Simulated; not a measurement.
**InSb: response to strain**

InSb is deformed so: z strained by +2 % at fixed volume. What stress and forces result, by LAPW, PAW and all-electron datasets made for the crystal?

Computed with an electronic-structure code (DFT PBE, scalar-relativistic, unless a step's input says otherwise).

### 1 The structure to begin with

The structure is cubic, space group F-43m (No. 216). Conventional cell: a = 6.478 Å, b = 6.478 Å, c = 6.478 Å, α = 90.00°, β = 90.00°, γ = 90.00°. In (site symmetry -43m) is surrounded by 4 Sb at 2.81 Å. Sb (site symmetry -43m) is surrounded by 4 In at 2.81 Å.

Structure file:

```cif
data_structure
_symmetry_space_group_name_H-M 'F-43m'
_symmetry_Int_Tables_number 216
_cell_length_a 6.4782
_cell_length_b 6.4782
_cell_length_c 6.4782
_cell_angle_alpha 90.000
_cell_angle_beta 90.000
_cell_angle_gamma 90.000
_cell_volume 271.87
loop_
_atom_site_label
_atom_site_type_symbol
_atom_site_symmetry_multiplicity
_atom_site_Wyckoff_symbol
_atom_site_fract_x
_atom_site_fract_y
_atom_site_fract_z
_atom_site_occupancy
In1 In 4 a 0.00000 0.00000 0.00000 1
Sb1 Sb 4 c 0.25000 0.25000 0.25000 1
```

The file gives the conventional cell by its symmetry; the runs use the cell typed in the input.

Atoms are numbered in the order of the input: In1, Sb2.

### 2 After the deformation

Space group F-43m before, I-4m2 after.

### 3 All-electron LAPW

input.yaml reads:

```yaml
crystal:
  lattice:
    - [0.0, 3.2071869065, 3.303882]
    - [3.2071869065, 0.0, 3.303882]
    - [3.2071869065, 3.2071869065, 0.0]
  atoms:
    - { symbol: In, position: [0.0, 0.0, 0.0] }
    - { symbol: Sb, position: [0.75, 0.75, 0.75] }
kpoints:
  mp_grid: { grid: [9, 9, 9] }
scf:
  occupations: { method: fermi_dirac, width: 0.05 }
hamiltonian:
  xc: pbe
  pseudopotentials: { kind: all_electron, lapw: { basis_error: 0.00025 } }
output:
  forces: true
  stress: true
  eigenvalues: true
```

The log of the run (excerpt; [...] marks lines left out):

```text
LAPW: plane waves up to 8.794 Å⁻¹, error target 2.5e-4 eV per atom; small_component_spin mean_spin; In in spheres of 1.407 Å, 21 of its electrons in bands, Dirac shells []; Sb in spheres of 1.399 Å, 23 of its electrons in bands, Dirac shells []
[...]
Pseudopotentials: kind: all_electron
Pseudopotential: In, LAPW, valence charge 21, Koelling and Harmon's equation, gaussian nucleus
Pseudopotential: Sb, LAPW, valence charge 23, Koelling and Harmon's equation, gaussian nucleus
Functional definition: PBE
[...]
Crystal: 2 atoms, lattice volume = 67.968 Å³
Basis set: ecut = 294.6722860684809 eV, 789 PW (Γ), exchange–correlation at level 2
Bands: 27, of which v1, the nominal top of the filled ones, is band 22 counted from 1 (21 counted from 0)
Symmetry: 8 space group operations
Space group: I-4m2 (ITA 119), of the structure as read, at distance tolerance 4.1e-5 Å
k-points: 75 of 729 (time reversal used)
[...]
SCF iter   1: F=—  HF=-336414.469305 eV  |F-HF|=—  |Δ(HF+E_count)|=         —  Δρ=1.93e-2  dr2=4.05e-1  ethr=9.15e-4  ⟨swp⟩=2.5  Hψ=13009  notcnv=0
[...]
the basis was enlarged: its passes take 482.9 KiB over the memory plan, 1 of 1 planned eigensolver slots
[...]
SCF iter   6: F=-336414.366051 eV  HF=-336414.366051 eV  |F-HF|=2.04e-7  |Δ(HF+E_count)|=   1.50e-5  Δρ=1.01e-5  dr2=8.91e-8  ethr=1.12e-8  ⟨swp⟩=3.0  Hψ=5929  notcnv=0
[...]
SCF converged after 6 iterations
Free energy (F): -336414.366051 eV
[...]
E sigma→0 (E₀):  -336414.365858 eV
Entropy (-TS):   -0.000387 eV (-0.193 meV/atom)
Fermi energy:    9.912110 eV
[...]
--- Forces (eV/Å), atoms counted from 1 ---
  atom   1  In     0.00000000     0.00000000    -0.00000000
  atom   2  Sb    -0.00000000     0.00000000     0.00000000
[...]
--- Stress (GPa, compression-positive) ---
        3.412377       0.000000       0.000000
        0.000000       3.412377       0.000000
        0.000000       0.000000       2.607015
  P = ⅓ Tr σ = 3.1439 GPa (31.439 kbar)
--- Band table (eV; the first three rows and the last of 75) ---
  k-point 0: bands = ["-133.9476", "-105.6333", "-86.9174", "-86.9156", "-86.9156", "-64.1171", "-64.1171", "-64.1114", "-18.7437", "-18.7437", "-18.7409", "-18.7278", "-18.7246", "-4.7713", "-4.7660", "-4.7660", "-4.6844", "-4.6822", "-0.8881", "9.6369", "9.7273", "9.8823", "9.8823", [...]
[...]
```

Run time: 38 s. Hardware: 1 thread, shared host.

Read from it: pressure 3.14 GPa; no gap.

### 4 Frozen-core PAW

input.yaml, as its differences from that of step 3:

```diff
@@ -14,3 +14,3 @@
   xc: pbe
-  pseudopotentials: { kind: all_electron, lapw: { basis_error: 0.00025 } }
+  pseudopotentials: { kind: paw }
 output:
@@ -19 +19,2 @@
   eigenvalues: true
+  efg: { contact_densities: true }
```

The log of the run (excerpt; [...] marks lines left out):

```text
In, Sb: output.efg is read without spin–orbit coupling, which moves field gradients at and beside such atoms by some per cent and up to a factor of two; PAW files take it under magnetization.noncollinear and magnetization.spin_orbit
[...]
Pseudopotentials: kind: paw
Pseudopotential: In, paw, valence charge 13, recommended cutoff 420 eV (normal)
Pseudopotential: Sb, paw, valence charge 15, recommended cutoff 420 eV (normal)
[... 1 set-up line as earlier in the session ...]
[...]
Crystal: 2 atoms, lattice volume = 67.968 Å³
Basis set: ecut = 420 eV, 1347 PW (Γ), exchange–correlation on 64×64×64 points (8 copies of the dense FFT grid, shifted against one another)
Bands: 18, of which v1, the nominal top of the filled ones, is band 14 counted from 1 (13 counted from 0)
[... 2 set-up lines as earlier in the session ...]
[...]
  atom   1  In    -0.00000000     0.00000000    -0.00000000
  atom   2  Sb     0.00000000    -0.00000000     0.00000000
[...]
--- Stress (GPa, compression-positive) ---
        3.405972      -0.000000       0.000000
       -0.000000       3.405972       0.000000
       -0.000000       0.000000       2.599963
  P = ⅓ Tr σ = 3.1373 GPa (31.373 kbar)
--- PAW observables at the nuclei: V_zz in 10²¹ V/m², potentials from the cell's mean, atoms counted from 1 ---
  atom   1  In V_zz =    -0.862871   η = 0.0000   by run symmetry: allowed
            electrostatic potential = -7936.702722 V   contact ρ = 1133023.142164 e/Å³
  atom   2  Sb V_zz =    +0.880545   η = 0.0000   by run symmetry: allowed
            electrostatic potential = -8407.678858 V   contact ρ = 1350069.930452 e/Å³
--- Band table (eV; the first three rows and the last of 75) ---
  k-point 0: bands = ["-21.1800", "-21.1800", "-21.1769", "-21.1641", "-21.1606", "-7.2112", "-7.2052", "-7.2052", "-7.1242", "-7.1211", "-3.3296", "7.1941", "7.2864", "7.4414", "7.4414", "10.3449", "10.3449", "10.4115"]
[...]
```

It took 7.6 s on 1 thread, shared host.

Result: pressure 3.14 GPa; no gap; Vzz In1 -0.86 (η = 0.00), Sb2 0.88 (η = 0.00) (10²¹ V/m²).

### 5 Datasets made for this crystal

input.yaml, as its differences from that of step 4:

```diff
@@ -14,3 +14,3 @@
   xc: pbe
-  pseudopotentials: { kind: paw }
+  pseudopotentials: { kind: all_electron, datasets: crystal }
 output:
```

The log of the run (excerpt; [...] marks lines left out):

```text
[...]
In, Sb: output.efg is read without spin–orbit coupling, which moves field gradients at and beside such atoms by some per cent and up to a factor of two; PAW files take it under magnetization.noncollinear and magnetization.spin_orbit
[...]
[... 1 set-up line as earlier in the session ...]
Pseudopotential: In, paw, valence charge 13, recommended cutoff 240 eV (normal), Koelling and Harmon's equation, gaussian nucleus
Pseudopotential: Sb, paw, valence charge 15, recommended cutoff 240 eV (normal), Koelling and Harmon's equation, gaussian nucleus
[... 1 set-up line as earlier in the session ...]
[...]
Crystal: 2 atoms, lattice volume = 67.968 Å³
Basis set: ecut = 240 eV, 553 PW (Γ), exchange–correlation on 48×48×48 points (8 copies of the dense FFT grid, shifted against one another)
Bands: 13, of which v1, the nominal top of the filled ones, is band 9 counted from 1 (8 counted from 0)
[... 1 set-up line as earlier in the session ...]
[...]
  atom   1  In    -0.00000000     0.00000000     0.00000000
  atom   2  Sb     0.00000000    -0.00000000     0.00000000
[...]
--- Stress (GPa, compression-positive) ---
        3.412223       0.000000       0.000000
        0.000000       3.412223       0.000000
        0.000000       0.000000       2.606934
  P = ⅓ Tr σ = 3.1438 GPa (31.438 kbar)
  It holds what live shells' own plane waves past their cutoff add
--- PAW observables at the nuclei: V_zz in 10²¹ V/m², potentials from the cell's mean, atoms counted from 1 ---
  atom   1  In V_zz =    -0.871632   η = 0.0000   by run symmetry: allowed
            electrostatic potential = -7936.625196 V   contact ρ = 1132964.209991 e/Å³
  atom   2  Sb V_zz =    +0.857685   η = 0.0000   by run symmetry: allowed
            electrostatic potential = -8407.624719 V   contact ρ = 1349954.995924 e/Å³
--- Band table (eV; the first three rows and the last of 75) ---
  k-point 0: bands = ["-4.7706", "-4.7653", "-4.7653", "-4.6836", "-4.6814", "-0.8879", "9.6373", "9.7275", "9.8824", "9.8824", "12.7869"]
[...]
```

Run time: 10 s. Hardware: 1 thread, shared host.

Read from it: pressure 3.14 GPa; no gap; Vzz In1 -0.87 (η = 0.00), Sb2 0.86 (η = 0.00) (10²¹ V/m²).

### 6 Side by side

Stress (GPa, compression positive):

```csv
method,xx,yy,zz,yz,xz,xy
LAPW,3.41,3.41,2.61,0.00,0.00,0.00
PAW,3.41,3.41,2.60,0.00,0.00,0.00
crystal datasets,3.41,3.41,2.61,0.00,0.00,0.00
```

| method | pressure (GPa) | Vzz In1 (10²¹ V/m²) | Vzz Sb2 (10²¹ V/m²) | SCF cycles, all passes | time |
| --- | --- | --- | --- | --- | --- |
| LAPW | 3.14 | – | – | 6 | 38 s |
| PAW | 3.14 | -0.86 | 0.88 | 6 | 7.6 s |
| crystal datasets | 3.14 | -0.87 | 0.86 | 7 | 10 s |

### 7 Results

| quantity | value |
| --- | --- |
| pressure | LAPW 3.14, PAW 3.14, crystal datasets 3.14 GPa |
| largest shear or deviatoric stress (LAPW) | 0.54 GPa |

In words: The largest part of the stress beyond the pressure is 0.54 GPa in size, in the zz component; the atoms are carried along and not relaxed. No run of the undeformed cell stands beside it, so the pressure holds what the given cell had before the change. PAW: stress within 0.01 GPa of LAPW. Crystal datasets: stress within 0.01 GPa of LAPW. Spin-orbit coupling is left out, though the cell holds Sb; in elements this heavy it can shift bands and gaps by tenths of an eV.
